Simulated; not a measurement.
# ClH₃S₂Si: a spread of methods and bases

How do the results and run time of ClH₃S₂Si respond when the settings are drawn wide?

Computed with an electronic-structure code, Gaussian basis. Level: the settings change from run to run.

### 1 The molecule

The structure was relaxed beforehand with PBE0-D4 in a triple-zeta def2 set.

SMILES `SS[SiH2]Cl`, 7 atoms, charge 0, spin multiplicity 1.

Atoms are counted from 1 here; the program's logs count them from 0.

Bond lengths: S1–S2 2.065 Å, S1–H5 1.346 Å, S2–Si3 2.128 Å, Si3–Cl4 2.052 Å, Si3–H6 1.482 Å, Si3–H7 1.477 Å. Angles: S2–S1–H5 97.6°, S1–S2–Si3 97.5°, S2–Si3–Cl4 111.5°, S2–Si3–H6 106.4°, S2–Si3–H7 110.4°, Cl4–Si3–H6 108.3°, Cl4–Si3–H7 107.4°, H6–Si3–H7 112.9°.

### 2 r2SCAN50/ANO-RCC-VTZP

Set apart from the defaults: charge -1, multiplicity 2, finite nuclei, D3(BJ) with three-body dispersion.

The input, in.yaml:

```yaml
crystal:
  periodic: [false, false, false]
  atoms:
    - {symbol: S, position_ang: [-1.613052, 1.240600, -0.793586]}
    - {symbol: S, position_ang: [0.202355, 0.512182, -1.454874]}
    - {symbol: Si, position_ang: [0.902096, -0.226395, 0.414513]}
    - {symbol: Cl, position_ang: [-0.214942, -1.823804, 1.056152]}
    - {symbol: H, position_ang: [-2.314811, 0.097315, -0.903462]}
    - {symbol: H, position_ang: [2.290214, -0.691046, 0.186174]}
    - {symbol: H, position_ang: [0.809240, 0.823048, 1.449284]}
basis:
  gaussian: {orbitals: ANO-RCC-VTZP, nuclear_model: gaussian}
total_charge: -1
magnetization: {spin_polarized: true, initial_magnetization: 1}
hamiltonian: {xc: {name: r2SCAN50}, dispersion: d3bjatm}
output: {forces: true}
```

The run is started by

```sh
dft run in.yaml --threads 2 --pin off --events-out ev --progress --plain --max-ram 4352MiB
```

The log of the run:

```text
Functional definition: r2SCAN50
  name "r2SCAN50"
  cite "Bursch, Neugebauer, Ehlert & Grimme, J. Chem. Phys. 156, 134105 (2022) doi:10.1063/5.0086040"
  cite "Furness, Kaplan, Ning, Perdew & Sun, J. Phys. Chem. Lett. 11, 8208 (2020) doi:10.1021/acs.jpclett.0c02405"
  cite "Furness, Kaplan, Ning, Perdew & Sun, J. Phys. Chem. Lett. 11, 9248 (2020) doi:10.1021/acs.jpclett.0c03077"
  parent r2scan
  parameter a = 0.5
  parameter k0 = 0.174
  parameter k1 = 0.065
  parameter a1 = 4.9479
  exchange = (1 - a)*r2scan_x(k0 = k0, k1 = k1, a1 = a1) + a*exact_x
  correlation = r2scan_c
1096 factors; integrals over basis functions are off by at most 1.1e-3 eV
mean field evaluation 1: about -42233.4071 eV, gradient 1.0e1 eV
mean field evaluation 2: about -42233.8693 eV, gradient 7.1e0 eV
mean field evaluation 4: about -42234.1706 eV, gradient 6.9e-1 eV
mean field evaluation 8: about -42234.2892 eV, gradient 1.3e-1 eV
mean field evaluation 16: about -42234.2897 eV, gradient 2.5e-3 eV
mean field evaluation 32: about -42234.2154 eV, gradient 1.3e0 eV
mean field -42234.28965273 eV, -1552.0815173080 hartree, gradient 4.7e-5 eV, S^2 0.757930; 4 other end points of the search recorded, 0 dependent functions left out
the calculation of the forces begins
reference -42234.28967625 eV, -1552.0815181723 hartree; 34, 33 occupied and 144, 145 virtual orbitals, 1096 factors
Total energy: -42234.38331893 eV, -1552.0849594774 hartree
Relativity: scalar
Atom 0 at    -1.613052     1.240600    -0.793586 Å, force    -4.932257     1.468907     1.521185 eV/Å
Atom 1 at     0.202355     0.512182    -1.454874 Å, force     4.839280    -2.171908    -0.404266 eV/Å
Atom 2 at     0.902096    -0.226395     0.414513 Å, force     0.079059     1.032352    -2.169130 eV/Å
Atom 3 at    -0.214942    -1.823804     1.056152 Å, force    -0.158192    -0.419320     0.311446 eV/Å
Atom 4 at    -2.314811     0.097315    -0.903462 Å, force     0.174548     0.411931     0.056457 eV/Å
Atom 5 at     2.290214    -0.691046     0.186174 Å, force    -0.072310    -0.164550     0.543976 eV/Å
Atom 6 at     0.809240     0.823048     1.449284 Å, force     0.069871    -0.157412     0.140332 eV/Å
Dipole moment:     0.495797    -0.574559     0.522055 e Å
```

Run time: 24 s. Hardware: 2 threads of Intel Xeon 6975P-C, shared host; peak memory 0.71 GiB.

Largest force 5.366 eV/Å, ⟨S²⟩ 0.758.

### 3 B2GP-PLYP/6-31++G**

Changes to in.yaml since step 2:

```diff
@@ -11,6 +11,3 @@
 basis:
-  gaussian: {orbitals: ANO-RCC-VTZP, nuclear_model: gaussian}
-total_charge: -1
-magnetization: {spin_polarized: true, initial_magnetization: 1}
-hamiltonian: {xc: {name: r2SCAN50}, dispersion: d3bjatm}
-output: {forces: true}
+  gaussian: {orbitals: "6-31++G**"}
+hamiltonian: {xc: {name: B2GP-PLYP}}
```

Same command.

The log of the run:

```text
Functional definition: B2GP-PLYP
  name "B2GP-PLYP"
  cite "Karton, Tarnopolsky, Lamère, Schatz & Martin, J. Phys. Chem. A 112, 12868 (2008) doi:10.1021/jp801805p"
  cite "Becke, Phys. Rev. A 38, 3098 (1988) doi:10.1103/PhysRevA.38.3098"
  cite "Lee, Yang & Parr, Phys. Rev. B 37, 785 (1988) doi:10.1103/PhysRevB.37.785"
  parameter a = 0.65
  parameter c = 0.36
  exchange = (1 - a)*b88_x + a*exact_x
  correlation = (1 - c)*lyp_c + c*(mp2_os + mp2_ss)
939 factors; integrals over basis functions are off by at most 1.4e-3 eV
mean field evaluation 1: about -42093.2431 eV, gradient 1.3e1 eV
mean field evaluation 2: about -42093.3091 eV, gradient 1.3e1 eV
mean field evaluation 4: about -42093.9171 eV, gradient 1.5e0 eV
mean field evaluation 8: about -42093.9256 eV, gradient 2.2e-2 eV
mean field evaluation 16: about -42093.9256 eV, gradient 1.6e-5 eV
mean field -42093.92559509 eV, -1546.9232333321 hartree, gradient 4.5e-6 eV, S^2 0.000000; 0 other end points of the search recorded, 0 dependent functions left out
20 core orbitals not correlated: weight in the atoms' cores, before any rotation towards them, 1.000 or more for the frozen orbitals, at most 0.000 for the correlated occupied ones
reference -42093.92574913 eV, -1546.9232389930 hartree; 13, 13 occupied and 77, 77 virtual orbitals, 939 factors
second order -14.92003431 eV of doubles, -0.00000000 eV of singles
Total energy: -42099.29696149 eV, -1547.1206274063 hartree
```

It took 1.9 s on 2 threads of Intel Xeon 6975P-C, shared host.

### 4 B3LYP/def2-SVPD

Options: coordinates scaled by 1.12, finite nuclei, D4 dispersion, relativity set to none, high accuracy.

The input, in.yaml:

```yaml
crystal:
  periodic: [false, false, false]
  atoms:
    - {symbol: S, position_ang: [-1.806619, 1.389472, -0.888816]}
    - {symbol: S, position_ang: [0.226637, 0.573644, -1.629459]}
    - {symbol: Si, position_ang: [1.010348, -0.253562, 0.464254]}
    - {symbol: Cl, position_ang: [-0.240735, -2.042661, 1.182891]}
    - {symbol: H, position_ang: [-2.592588, 0.108993, -1.011877]}
    - {symbol: H, position_ang: [2.565040, -0.773972, 0.208515]}
    - {symbol: H, position_ang: [0.906349, 0.921814, 1.623198]}
basis:
  gaussian: {orbitals: def2-SVPD, nuclear_model: gaussian}
hamiltonian: {xc: {name: B3LYP}, dispersion: d4, pseudopotentials: {relativity: none}}
accuracy: high
output: {forces: true}
```

Launched as before.

The log of the run:

```text
Functional definition: B3LYP
  name "B3LYP"
  cite "Stephens, Devlin, Chabalowski & Frisch, J. Phys. Chem. 98, 11623 (1994) doi:10.1021/j100096a001"
  cite "Becke, Phys. Rev. A 38, 3098 (1988) doi:10.1103/PhysRevA.38.3098"
  cite "Lee, Yang & Parr, Phys. Rev. B 37, 785 (1988) doi:10.1103/PhysRevB.37.785"
  cite "Vosko, Wilk & Nusair, Can. J. Phys. 58, 1200 (1980) doi:10.1139/p80-159"
  parameter a0 = 0.2
  parameter ax = 0.72
  parameter ac = 0.81
  exchange = (1 - a0 - ax)*slater_x + ax*b88_x + a0*exact_x
  correlation = (1 - ac)*vwn_rpa_c + ac*lyp_c
2465 factors; integrals over basis functions are off by at most 3.5e-9 eV
mean field evaluation 1: about -42108.4698 eV, gradient 1.8e1 eV
mean field evaluation 2: about -42107.5519 eV, gradient 2.5e1 eV
mean field evaluation 4: about -42109.4284 eV, gradient 6.7e-1 eV
mean field evaluation 8: about -42109.5117 eV, gradient 1.1e-1 eV
mean field evaluation 16: about -42109.5118 eV, gradient 4.9e-5 eV
mean field -42109.51176741 eV, -1547.4960146000 hartree, gradient 4.8e-8 eV, S^2 0.000000; 0 other end points of the search recorded, 0 dependent functions left out
the calculation of the forces begins
reference -42109.51180888 eV, -1547.4960161243 hartree; 33, 33 occupied and 96, 96 virtual orbitals, 2465 factors
Total energy: -42109.88796303 eV, -1547.5098395340 hartree
Atom 0 at    -1.806619     1.389472    -0.888816 Å, force     0.258965    -2.787080    -0.702292 eV/Å
Atom 1 at     0.226637     0.573644    -1.629459 Å, force    -0.990392    -0.220599     2.440907 eV/Å
Atom 2 at     1.010348    -0.253562     0.464254 Å, force     0.007293     0.012685    -0.001445 eV/Å
Atom 3 at    -0.240735    -2.042661     1.182891 Å, force     1.224187     1.790947    -0.746449 eV/Å
Atom 4 at    -2.592588     0.108993    -1.011877 Å, force     1.472239     2.169686     0.179003 eV/Å
Atom 5 at     2.565040    -0.773972     0.208515 Å, force    -2.021750     0.598978     0.318405 eV/Å
Atom 6 at     0.906349     0.921814     1.623198 Å, force     0.049459    -1.564618    -1.488130 eV/Å
Dipole moment:     0.159890     0.149103     0.032303 e Å
```

Wall time 5.5 s (2 threads of Intel Xeon 6975P-C, shared host); peak memory 0.6 GiB.

Largest force 2.886 eV/Å, dipole 1.06 D.

### 5 wB97X/def2-TZVPD

This run has multiplicity 3, atoms shaken by 0.15 Å.

The input, in.yaml:

```yaml
crystal:
  periodic: [false, false, false]
  atoms:
    - {symbol: S, position_ang: [-1.706185, 1.337374, -1.074261]}
    - {symbol: S, position_ang: [0.251087, 0.733382, -1.719127]}
    - {symbol: Si, position_ang: [0.789658, -0.112825, 0.455420]}
    - {symbol: Cl, position_ang: [-0.278978, -1.607203, 1.219120]}
    - {symbol: H, position_ang: [-2.094210, 0.112141, -0.609058]}
    - {symbol: H, position_ang: [2.481498, -0.775033, -0.081304]}
    - {symbol: H, position_ang: [0.929480, 1.018179, 1.545054]}
basis:
  gaussian: {orbitals: def2-TZVPD}
magnetization: {spin_polarized: true, initial_magnetization: 2}
hamiltonian: {xc: {name: wB97X}}
```

Same command.

The log of the run:

```text
Functional definition: wB97X
  name "wB97X"
  cite "Chai & Head-Gordon, J. Chem. Phys. 128, 084106 (2008) doi:10.1063/1.2834918"
  cite "Becke, J. Chem. Phys. 107, 8554 (1997) doi:10.1063/1.475007"
  parameter omega = 0.3/bohr
  parameter cx = 0.157706
  parameter cx1 = 0.726479
  parameter cx2 = 1.04760
  parameter cx3 = -5.70635
  parameter cx4 = 13.2794
  parameter css1 = -4.33879
  parameter css2 = 18.2308
  parameter css3 = -31.7430
  parameter css4 = 17.2901
  parameter cos1 = 2.37031
  parameter cos2 = -11.3995
  parameter cos3 = 6.58405
  parameter cos4 = -3.78132
  # The coefficients of nought are those of the uniform gas.
  exchange = spin_sum(e_x_unif_sr(omega)*poly(b97_u_x, 1 - cx, cx1, cx2, cx3, cx4)) + cx*exact_x_sr(omega)
      + exact_x_lr(omega)
  correlation = spin_sum(e_c_pw_same_spin*poly(b97_u_same, 1, css1, css2, css3, css4))
      + integral(e_c_pw_opposite_spin*poly(b97_u_opposite, 1, cos1, cos2, cos3, cos4))
1318 factors; their error is unknown
349 factors; integrals over basis functions are off by at most 4.1e-5 eV
mean field evaluation 1: about -42116.9563 eV, gradient 1.2e1 eV
mean field evaluation 2: about -42117.6246 eV, gradient 9.7e0 eV
mean field evaluation 4: about -42118.1142 eV, gradient 7.7e-1 eV
mean field evaluation 8: about -42118.1262 eV, gradient 1.2e-1 eV
mean field evaluation 16: about -42118.1763 eV, gradient 5.8e-3 eV
mean field evaluation 32: about -42118.1763 eV, gradient 7.2e-5 eV
mean field -42118.17626428 eV, -1547.8144289871 hartree, gradient 4.5e-5 eV, S^2 2.017211; 4 other end points of the search recorded, 0 dependent functions left out
reference -42118.17622268 eV, -1547.8144274582 hartree; 34, 32 occupied and 174, 176 virtual orbitals, 1318 factors
Total energy: -42118.17622268 eV, -1547.8144274582 hartree
```

It took 37 s on 2 threads of Intel Xeon 6975P-C, shared host; peak memory 1.4 GiB.

⟨S²⟩ 2.017.

[end of part 1 of 2]
